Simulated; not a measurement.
# GaAs: Sb on a Ga site, part 2 of 3

What does Sb on a Ga site do to the electrons of GaAs? The defect is relaxed in a supercell and its densities are compared with the perfect crystal's.

DFT PBE, scalar-relativistic, plane waves, PAW. Earlier steps stand in the parts before.

## (4) The neutral defect

input.yaml reads:

```yaml
crystal:
  lattice:
    - [0.0, 8.48055, 8.48055]
    - [8.48055, 0.0, 8.48055]
    - [8.48055, 8.48055, 0.0]
  atoms:
    - { symbol: Sb, position: [0.0004491002, -0.000472312, -0.0002746804], spin: 0.2 }
    - { symbol: Ga, position: [-1.88581e-05, -0.0005156743, 0.3376988497] }
    - { symbol: Ga, position: [-0.0003158707, -0.0003726931, 0.6626657473] }
    - { symbol: Ga, position: [0.0001095657, 0.3372040561, -0.0002604447] }
    - { symbol: Ga, position: [0.0001052582, 0.3332581006, 0.3333081616] }
    - { symbol: Ga, position: [-0.0002730472, 0.3378210556, 0.6628057002] }
    - { symbol: Ga, position: [-0.0002434469, 0.6626102194, -0.0003296138] }
    - { symbol: Ga, position: [-0.0001995845, 0.6626620282, 0.3378930306] }
    - { symbol: Ga, position: [0.0003455987, 0.6664059114, 0.6667151704] }
    - { symbol: Ga, position: [0.3384434219, -0.0006592782, -0.0005563408] }
    - { symbol: Ga, position: [0.3333728358, -3.10926e-05, 0.3333196722] }
    - { symbol: Ga, position: [0.338149283, -0.0004187326, 0.6626624748] }
    - { symbol: Ga, position: [0.333354021, 0.3333198949, -1.86794e-05] }
    - { symbol: Ga, position: [0.3334524296, 0.3331987792, 0.3333112335] }
    - { symbol: Ga, position: [0.3336200085, 0.3332114022, 0.6665597336] }
    - { symbol: Ga, position: [0.3382393836, 0.6626086071, -0.0003921856] }
    - { symbol: Ga, position: [0.3335526546, 0.6665159782, 0.3333078113] }
    - { symbol: Ga, position: [0.3335119998, 0.6665322053, 0.6665854426] }
    - { symbol: Ga, position: [0.6628309065, -0.000419609, -0.0004068663] }
    - { symbol: Ga, position: [0.6629023795, -0.0003819652, 0.3376417607] }
    - { symbol: Ga, position: [0.6669354198, 0.00019453, 0.6661797258] }
    - { symbol: Ga, position: [0.6629815638, 0.3374922923, -0.0003068916] }
    - { symbol: Ga, position: [0.6666810884, 0.3332550792, 0.3334657472] }
    - { symbol: Ga, position: [0.6666563968, 0.3333055371, 0.6665686684] }
    - { symbol: Ga, position: [0.6671227078, 0.6659908853, 0.0002542372] }
    - { symbol: Ga, position: [0.6666699617, 0.6665154317, 0.3334106417] }
    - { symbol: Ga, position: [0.6667042963, 0.6664985863, 0.6665152251] }
    - { symbol: As, position: [0.091437664, 0.0906345069, 0.0910917397], spin: 0.2 }
    - { symbol: As, position: [0.0845012114, 0.0843995096, 0.4154645649] }
    - { symbol: As, position: [0.0914740683, 0.0908936275, 0.7263855575], spin: 0.2 }
    - { symbol: As, position: [0.084478115, 0.4153460248, 0.0844307013] }
    - { symbol: As, position: [0.0845442505, 0.4154331321, 0.4155708721] }
    - { symbol: As, position: [0.0834488531, 0.4164213138, 0.7500925364] }
    - { symbol: As, position: [0.0914904108, 0.7260933876, 0.091261351], spin: 0.2 }
    - { symbol: As, position: [0.0834244268, 0.7498265313, 0.416730883] }
    - { symbol: As, position: [0.0833642302, 0.7500032589, 0.7500294453] }
    - { symbol: As, position: [0.4156352535, 0.0844257856, 0.0844324714] }
    - { symbol: As, position: [0.4156857353, 0.0843608204, 0.4154823441] }
    - { symbol: As, position: [0.4170424239, 0.0831296462, 0.749807411] }
    - { symbol: As, position: [0.41575332, 0.4153708559, 0.0844287202] }
    - { symbol: As, position: [0.4167121901, 0.4165227404, 0.4165744335] }
    - { symbol: As, position: [0.4166834583, 0.4165541796, 0.7501374351] }
    - { symbol: As, position: [0.4171983372, 0.7496605284, 0.0832054075] }
    - { symbol: As, position: [0.4166743049, 0.7501229837, 0.4165845473] }
    - { symbol: As, position: [0.416788721, 0.749981962, 0.7499719853] }
    - { symbol: As, position: [0.7268633981, 0.0907759006, 0.0910371618], spin: 0.2 }
    - { symbol: As, position: [0.7503916211, 0.0831721083, 0.4162412976] }
    - { symbol: As, position: [0.7500986518, 0.0832027744, 0.7499549362] }
    - { symbol: As, position: [0.7504990048, 0.4159988878, 0.0833163513] }
    - { symbol: As, position: [0.7502438824, 0.4165384271, 0.4166015263] }
    - { symbol: As, position: [0.7501069372, 0.4165211218, 0.7500542269] }
    - { symbol: As, position: [0.7501453629, 0.7498991197, 0.0832765059] }
    - { symbol: As, position: [0.7501631456, 0.7499775706, 0.4165598733] }
    - { symbol: As, position: [0.7501556831, 0.7498477211, 0.7499778251] }
magnetization:
  spin_polarized: true
basis:
  ecutwfc: 420
  fft_grid_basis: typed
kpoints:
  mp_grid: { grid: [1, 1, 1] }
hamiltonian:
  xc: pbe
  pseudopotentials: { kind: paw }
scf:
  occupations: { method: gaussian, width: 0.05 }
output:
  forces: true
  stress: false
  eigenvalues: true
  bader: true
  write_density: true
  volumetric_format: npy
  populations: true
```

Command:

```console
dft run input.yaml --threads 8 --pin off --max-ram 16384MiB --backend cpu --events-out ev --progress --plain --runs-dir out
```

Output:

```text
Warning: RAYON_NUM_THREADS=8 ignored (pool sized by the plan → 8); use --threads N
[... 10 set-up lines as earlier in the session ...]
Crystal: 54 atoms, lattice volume = 1219.838 Å³
Basis set: ecut = 420 eV, 23829 PW (Γ), exchange–correlation on 162×162×162 points (8 copies of the dense FFT grid, shifted against one another)
Bands: 456, of which v1, the nominal top of the filled ones, is band 379 counted from 1 (378 counted from 0)
[... 2 set-up lines as earlier in the session ...]
Magnetic group: BNS 1.1 (UNI 1), of the structure as read, at distance tolerance 1.1e-4 Å
k-points: 1
[... 8 set-up lines as earlier in the session ...]
Starting moments: Σ|m| = 1 μB on 5 of 54 sites
[... 2 set-up lines as earlier in the session ...]
SCF iter   1: F=—  HF=-235965.414270 eV  |F-HF|=—  |Δ(HF+E_count)|=         —  Δρ=2.11e-2 (↑2.11e-2 ↓2.11e-2)  dr2=2.53e1  dr2_m=2.30e-1  M=0.000 μB ∫|m|=0.127 μB  β_m=0.30  ethr=3.10e-3  ⟨swp⟩=6.0  Hψ=3538  notcnv=0
preconditioner: auto → Resta (q_TF=auto, 2.520 Å⁻¹)  ε∞=3.7  [insulator: Δε(μ)=0.438 eV  Ē_g=14.087 eV  σ=0.050 eV  W_gap=1.00  n_scr=330 (ndim 8)  ℏωp=23.2 eV  f_vac=0.001  D(μ)=0.00/eV (n_scr^D=0)  ε∞_Penn≈3.7]
spin=Collinear: Resta preconditioning applied to the charge; magnetization (m = ρ↑ − ρ↓) channel mixes plain (no charge-response kernel on spin).
SCF iter   2: F=—  HF=-235961.914362 eV  |F-HF|=—  |Δ(HF+E_count)|=    3.50e0  Δρ=1.57e-2 (↑1.57e-2 ↓1.57e-2)  dr2=1.24e1  dr2_m=1.14e-1  M=0.000 μB ∫|m|=0.089 μB  β_m=0.30  ethr=3.10e-3  ⟨swp⟩=2.0  Hψ=1066  notcnv=0  defer=138
SCF iter   3: F=—  HF=-235959.678213 eV  |F-HF|=—  |Δ(HF+E_count)|=    2.24e0  Δρ=5.13e-3 (↑4.93e-3 ↓5.13e-3)  dr2=1.10e0  dr2_m=5.61e-2  M=0.000 μB ∫|m|=0.060 μB  β_m=0.30  ethr=1.63e-3  ⟨swp⟩=4.0  Hψ=1034  notcnv=0  defer=138
[... 5 lines left out ...]
spin-set hold released at iteration 7 (site moments contracting): the magnetisation degrees of freedom join the quasi-Newton model from the next iteration; the mixer history was flushed
[... 4 lines left out ...]
SCF iter  12: F=—  HF=-235959.775745 eV  |F-HF|=—  |Δ(HF+E_count)|=   7.07e-6  Δρ=2.46e-6 (↑2.46e-6 ↓2.46e-6)  dr2=3.89e-7  dr2_m=1.38e-9  M=0.000 μB ∫|m|=0.000 μB  β_m=0.71  ethr=6.81e-10  ⟨swp⟩=2.0  Hψ=1258  notcnv=0  defer=138
SCF iter  13: F=—  HF=-235959.775745 eV  |F-HF|=—  |Δ(HF+E_count)|=   3.22e-7  Δρ=9.02e-7 (↑9.02e-7 ↓8.53e-7)  dr2=4.77e-8  dr2_m=8.54e-10  M=0.000 μB ∫|m|=0.000 μB  β_m=0.74  ethr=1.32e-11  ⟨swp⟩=12.0  Hψ=4034  notcnv=0
SCF iter  14: F=-235959.775745 eV  HF=-235959.775745 eV  |F-HF|=4.02e-9  |Δ(HF+E_count)|=   2.06e-8  Δρ=3.19e-7 (↑3.19e-7 ↓3.09e-7)  dr2=4.62e-9  dr2_m=2.27e-10  M=0.000 μB ∫|m|=0.000 μB  ethr=6.30e-12  ⟨swp⟩=3.0  Hψ=2436  notcnv=0
SCF 1 converged in 14 iterations: F = -235959.775745 eV  dr2 = 4.62e-9
WARN: the starting moments were not kept: the SCF closed with an absolute magnetisation of 5.7e-5 μB, where they sum to 1 μB in size (5 sites). That is at most 0.1 of that sum. Measured as dr2_m measures the in/out step, that magnetisation stands 4.3e-11 eV from none, at or under the dr2_threshold of 1.0e-7 eV: it is no larger than a step whose dr2_m would equal this threshold. The system may hold no moment; this SCF shows only that its start led to no more than that. To try another start: raise the starting moments (crystal.atoms[].spin, magnetization.per_species, magnetization.initial_magnetization, or on a non-collinear deck that types none of these the spinor_matrix: blocks that start its atoms; where the total moment is fixed, keep their sum and leave initial_magnetization as it is; typed ones take the place of any that the run laid by itself, positive ones on a crystal's lanthanoids without a Hubbard term where scf.initial_density.shell_occupations: [] is typed) or, if the notice of its spin-set hold's release reads "site moments contracting" or "site moments show no strong build", lengthen the hold (scf.mixing.spin_hold: { on: { confirm: 4 } }). Each may lead to a state that holds a moment. A second SCF, from the converged charge density, with the starting moments and any scf.initial_density.shell_occupations laid on it anew, would have followed, and was not run: the deck does not ask for one (magnetization.retry_lost_moments is false, the default). To let it run, set magnetization.retry_lost_moments: true and run the deck again, where that key's refused combinations let it; where memory then withholds it, that run's warning says so.
SCF converged after 14 iterations
Magnetization: 0.0000 μB (379.0000 up, 379.0000 down)
Absolute magnetization: 0.0001 μB (∫|ρ↑−ρ↓|, with the PAW one-centre terms)
Spin contamination: 0.0000 ħ² per cell (⟨S²⟩ above its minimum at these occupations)
Per-site moments (μB) at R_I (Å): [(4.0094442243418844e-7, 1.1041303998225669), (6.530851139875316e-7, 0.9987425839194869), (6.493414276569701e-7, 0.9987563013828923), (6.528293986914475e-7, 0.9987145017112492), (1.0746695851085028e-8, 1.0052595835384495), (6.527778369307736e-7, 0.9988931478431178), (6.526478505231857e-7, 0.9989978363146029), (6.491989471713827e-7, 0.9988632702014959), (9.645910041298784e-8, 1.0095703963533562), (6.544404460843403e-7, 0.9990575549169741), (1.0172757399351695e-8, 1.0052953231304942), (6.508988555870357e-7, 0.9986773645476668), (8.992253902782022e-9, 1.0053311588927896), (8.642738752936362e-9, 1.0051773766724796), (-8.711682938724785e-9, 1.0097869987253503), (6.500980970096795e-7, 0.9989138050767843), (-1.1007540958241723e-8, 1.0098243396846647), (-7.504049734584104e-9, 1.0097628360164739), (6.505539847175058e-7, 0.9987427796835462), (6.514870288871447e-7, 0.9987995626177087), (9.635407785384912e-8, 1.0094203445186898), (6.504640238790292e-7, 0.9988435664142341), (-9.474682493947399e-9, 1.009726218822292), (-9.796463320819808e-9, 1.0097190489503736), (9.600053475518155e-8, 1.009547180775075), (-9.474443660501831e-9, 1.0097587878182532), (9.45329012272059e-8, 1.0095110792248265), (-2.9126635242433584e-6, 0.9990756148706348), (3.3889870375136164e-7, 0.9987425839194869), (-2.9190115954747833e-6, 0.9995695136407531), (3.3420618197388523e-7, 0.9987145017112492), (3.3733283875559404e-7, 0.9988632702014959), (1.442394104850105e-7, 1.0085030679266218), (-2.917468489913757e-6, 0.9994888900560855), (1.4364573814870028e-7, 1.00855376817632), (1.433984043892009e-7, 1.0085685716938966), (3.376303567530592e-7, 0.9987427796835462), (3.363623422073223e-7, 0.9986773645476668), (1.4253706071187315e-7, 1.0083883849512876), (3.3756331747187674e-7, 0.9988435664142341), (-7.4004996478314945e-9, 1.0092327846315192), (-9.240132413786212e-9, 1.009220531835295), (1.433658256162457e-7, 1.0084696919007747), (-7.97325027451197e-9, 1.0092287416026502), (1.4378181442944197e-7, 1.0084624660385058), (-2.911165986274571e-6, 0.9991969235269725), (1.418284572354217e-7, 1.008431086368166), (1.438288981784135e-7, 1.0084007716654446), (1.4123069538635474e-7, 1.0084956096227968), (-7.396104106132589e-9, 1.0092911552907748), (1.4303848308819568e-7, 1.0085398697610035), (1.4156869624588959e-7, 1.0085049967076318), (1.449258770799111e-7, 1.0086105016732891), (3.047085615482564e-8, 1.010618428703096)]
Free energy (F): -235959.775745 eV
Harris-Foulkes:  -235959.775745 eV  (|F-HF|=4.02e-9)
Internal energy: -235959.775745 eV  (E = F + TS)
E sigma→0 (E₀):  -235959.775745 eV
Fermi energy:    8.754245 eV
--- Per-component energies (eV) ---
  E_band       = -8353.512794
  E_kinetic    = 6062.769876
  E_local      = -105375.032806  (includes V_loc(G=0)·N_el)
  E_nonlocal   = -6675.432989
  E_hartree    = 53189.661146
  E_xc         = -4081.095425
  E_vxc        = -3756.624145  (∫ρ·V_xc dr)
  E_paw        = -105876.011981  (= ΣΔE_a)
  E_vpaw       = -4988.507288  (= ΣTr[D̂ρ^β])
  E_aug_tail   = -0.003471  (compensation charges beyond the density's cutoff)
  E_ewald      = -73204.630094
  E_smearing   = -0.000000  (= −TS)
  E_closure    = -0.000000  (closes the sum)
  Σ components = -235959.775745   (vs F -235959.775745, Δ=0.00e0)
--- Forces (eV/Å), atoms counted from 1 ---
  atom   1  Sb     0.01414705     0.00130243    -0.00833910
  atom   2  Ga    -0.01044386    -0.00712501     0.00263020
  atom   3  Ga     0.01294233     0.01861530     0.01495874
  atom   4  Ga    -0.00535818    -0.00112604    -0.00671020
  atom   5  Ga     0.00808467    -0.00857992    -0.00739906
  atom   6  Ga    -0.02281911     0.01975500    -0.01890982
  atom   7  Ga     0.01341925     0.01551454     0.01426250
  atom   8  Ga    -0.00882342    -0.00876419     0.00930655
  atom   9  Ga     0.00574882    -0.01029454    -0.00938127
  atom  10  Ga     0.02442610    -0.01641986    -0.02138427
  atom  11  Ga    -0.00862357     0.00771541    -0.00771676
  atom  12  Ga     0.01024361    -0.01207189    -0.01402309
  atom  13  Ga    -0.00689576    -0.00525276     0.00704815
  atom  14  Ga     0.00955588     0.00453742     0.00796398
  atom  15  Ga     0.00459795    -0.00649478    -0.01454633
  atom  16  Ga     0.01135164    -0.01199490    -0.01579984
  atom  17  Ga     0.00203535    -0.01127222    -0.00202286
  atom  18  Ga     0.01438170    -0.00389503    -0.00059038
  atom  19  Ga     0.00638380     0.01339637     0.00822902
  atom  20  Ga    -0.00951635    -0.00259760     0.00820775
  atom  21  Ga    -0.01337680     0.01708333    -0.01431524
  atom  22  Ga    -0.01026459     0.01239587    -0.00784897
  atom  23  Ga    -0.01963844    -0.00264442     0.00481423
  atom  24  Ga     0.00225602     0.01669667     0.00357511
  atom  25  Ga    -0.01029314    -0.01157637     0.01146695
  atom  26  Ga    -0.00078783    -0.00149103     0.01519066
  atom  27  Ga     0.00877594     0.01422587     0.01144707
  atom  28  As    -0.03948715    -0.00046856     0.00089613
  atom  29  As    -0.00085604     0.00181705     0.00030067
  atom  30  As     0.01945565    -0.00500385    -0.00291847
  atom  31  As     0.00203790     0.00213388     0.00545833
  atom  32  As     0.00131900     0.00079985     0.00002320
  atom  33  As    -0.01140290     0.01268379    -0.00402517
  atom  34  As     0.00360386    -0.01791926     0.01463204
  atom  35  As    -0.00927561    -0.00700458     0.01277134
  atom  36  As     0.00456235     0.01198536     0.00819633
  atom  37  As    -0.00482950    -0.00390529    -0.00353995
  atom  38  As    -0.00165861     0.00037552     0.00097774
  atom  39  As     0.01303545    -0.00916920    -0.00853118
  atom  40  As     0.00011844    -0.00198517     0.00073041
  atom  41  As     0.00160709     0.00344371     0.00189122
  atom  42  As    -0.00195999    -0.00165540     0.00136401
  atom  43  As     0.01382402    -0.01170258    -0.00929948
  atom  44  As    -0.00249339     0.00268805    -0.00259469
  atom  45  As     0.00524377    -0.00754481    -0.01143227
  atom  46  As    -0.01842355     0.00952601     0.02225306
  atom  47  As     0.00095351    -0.00683386     0.00173839
  atom  48  As     0.00932841     0.00444206     0.00987451
  atom  49  As     0.00248427     0.00262250    -0.00793407
  atom  50  As     0.00166082    -0.00175926    -0.00246298
  atom  51  As    -0.01113609     0.00416424    -0.01026426
  atom  52  As     0.00863676     0.00946109     0.00562531
  atom  53  As    -0.00864084    -0.00863747     0.00475819
  atom  54  As     0.00078323    -0.00219146     0.00139790
  max |Σ_I F_I| component: 8.66e-8 eV/Å
--- Band table (eV) ---
[... 2 lines left out ...]
--- Löwdin populations: 54 sites ---
  site symbol       q [e]    m [muB]
     0     Sb     14.5689     0.0000
     1     Ga     12.9112     0.0000
     2     Ga     12.9110     0.0000
     3     Ga     12.9112     0.0000
     4     Ga     12.8802    -0.0000
     5     Ga     12.9110     0.0000
     6     Ga     12.9109     0.0000
     7     Ga     12.9112     0.0000
     8     Ga     12.8847     0.0000
     9     Ga     12.9109     0.0000
    10     Ga     12.8801    -0.0000
    11     Ga     12.9111     0.0000
    12     Ga     12.8802    -0.0000
    13     Ga     12.8802    -0.0000
    14     Ga     12.8862    -0.0000
    15     Ga     12.9110     0.0000
    16     Ga     12.8861    -0.0000
    17     Ga     12.8861    -0.0000
    18     Ga     12.9110     0.0000
    19     Ga     12.9111     0.0000
    20     Ga     12.8848     0.0000
    21     Ga     12.9111     0.0000
    22     Ga     12.8863    -0.0000
    23     Ga     12.8862    -0.0000
    24     Ga     12.8848     0.0000
    25     Ga     12.8862    -0.0000
    26     Ga     12.8848     0.0000
    27     As     15.0924    -0.0000
    28     As     15.0680     0.0000
    29     As     15.0934    -0.0000
    30     As     15.0681     0.0000
    31     As     15.0681     0.0000
    32     As     15.0734     0.0000
    33     As     15.0929    -0.0000
    34     As     15.0734     0.0000
    35     As     15.0733     0.0000
    36     As     15.0681     0.0000
    37     As     15.0680     0.0000
    38     As     15.0731     0.0000
    39     As     15.0681     0.0000
    40     As     15.0726    -0.0000
    41     As     15.0725    -0.0000
    42     As     15.0732     0.0000
    43     As     15.0726    -0.0000
    44     As     15.0732     0.0000
    45     As     15.0923    -0.0000
    46     As     15.0732     0.0000
    47     As     15.0732     0.0000
    48     As     15.0734     0.0000
    49     As     15.0726    -0.0000
    50     As     15.0733     0.0000
    51     As     15.0733     0.0000
    52     As     15.0733     0.0000
    53     As     15.0769    -0.0000
  spilling = 0.001445 (of n_electrons = 758.000000)
--- Bader charges: 54 sites ---
  site symbol  charge [e]  shift [e]    m [muB]
     0     Sb      0.5300     0.0003     0.0000
     1     Ga      0.7524     0.0012     0.0000
     2     Ga      0.7524     0.0012     0.0000
     3     Ga      0.7525     0.0012     0.0000
     4     Ga      0.7835     0.0011     0.0000
     5     Ga      0.7522     0.0011     0.0000
     6     Ga      0.7524     0.0011     0.0000
     7     Ga      0.7523     0.0012     0.0000
     8     Ga      0.7762     0.0009     0.0000
     9     Ga      0.7522     0.0011     0.0000
    10     Ga      0.7836     0.0011     0.0000
    11     Ga      0.7525     0.0012     0.0000
    12     Ga      0.7835     0.0011     0.0000
    13     Ga      0.7836     0.0011     0.0000
    14     Ga      0.7786     0.0009     0.0000
    15     Ga      0.7524     0.0012     0.0000
    16     Ga      0.7787     0.0009     0.0000
    17     Ga      0.7787     0.0009     0.0000
    18     Ga      0.7524     0.0012     0.0000
    19     Ga      0.7524     0.0012     0.0000
    20     Ga      0.7761     0.0009     0.0000
    21     Ga      0.7523     0.0012     0.0000
    22     Ga      0.7786     0.0009     0.0000
    23     Ga      0.7786     0.0009     0.0000
    24     Ga      0.7761     0.0009     0.0000
    25     Ga      0.7786     0.0009     0.0000
    26     Ga      0.7761     0.0009     0.0000
    27     As     -0.6801     0.0012     0.0000
    28     As     -0.7567     0.0012     0.0000
    29     As     -0.6809     0.0012     0.0000
    30     As     -0.7567     0.0012     0.0000
    31     As     -0.7567     0.0012     0.0000
    32     As     -0.7764     0.0009     0.0000
    33     As     -0.6808     0.0012     0.0000
    34     As     -0.7764     0.0009     0.0000
    35     As     -0.7764     0.0009     0.0000
    36     As     -0.7569     0.0012     0.0000
    37     As     -0.7567     0.0012     0.0000
    38     As     -0.7762     0.0009     0.0000
    39     As     -0.7568     0.0012     0.0000
    40     As     -0.7769     0.0009     0.0000
    41     As     -0.7769     0.0009     0.0000
    42     As     -0.7762     0.0009     0.0000
    43     As     -0.7769     0.0009     0.0000
    44     As     -0.7763     0.0009     0.0000
    45     As     -0.6800     0.0012     0.0000
    46     As     -0.7763     0.0009     0.0000
    47     As     -0.7763     0.0009     0.0000
    48     As     -0.7765     0.0009     0.0000
    49     As     -0.7769     0.0009     0.0000
    50     As     -0.7764     0.0009     0.0000
    51     As     -0.7764     0.0009     0.0000
    52     As     -0.7764     0.0009     0.0000
    53     As     -0.7827     0.0008     0.0000
  estimated error of the sums over rays = 5.2e-4 e
```

Wall time 2.6 min (8 threads of Intel Xeon Platinum 8259CL at 2.50GHz (Skylake/Cascade Lake), shared host); peak memory 3.3 GiB.

Density of the defect cell less that of the perfect one in a lattice plane of the grid's cell (edges 11.99 and 11.99 Å, at 0.000 of the third edge), which holds Sb and Ga.

Ten even steps from '0' (-26.28 e/Å³) to '9' (4.96 e/Å³):
```
888888888888888888888888
888888888888888888888888
888888888888888888888888
888888888888888888888888
888888888888888888888888
788888877888888888888888
988888888988888888888888
888888888888888888888888
888888888888888888888888
888888888888888888888888
888888888888888888888888
888888888888888888888888
988888888888888998888888
788888888888888877888888
888888888888888888888888
888888888888888888888888
888888888888888888888888
888888888888888888888888
888888888888888888888888
088888878988888987888888
```
Columns run along the first of these edges and rows up along the second, over one cell in 24 and 20 even steps from the bottom left corner. Atoms in the plane (fractional): Sb at (0.00, 1.00), Ga at (1.00, 0.34), Ga at (1.00, 0.66), Ga at (0.34, 1.00), Ga at (0.33, 0.33), Ga at (0.34, 0.66), Ga at (0.66, 1.00), Ga at (0.66, 0.34), Ga at (0.67, 0.67).

(Part 2 of 3 ends here.)
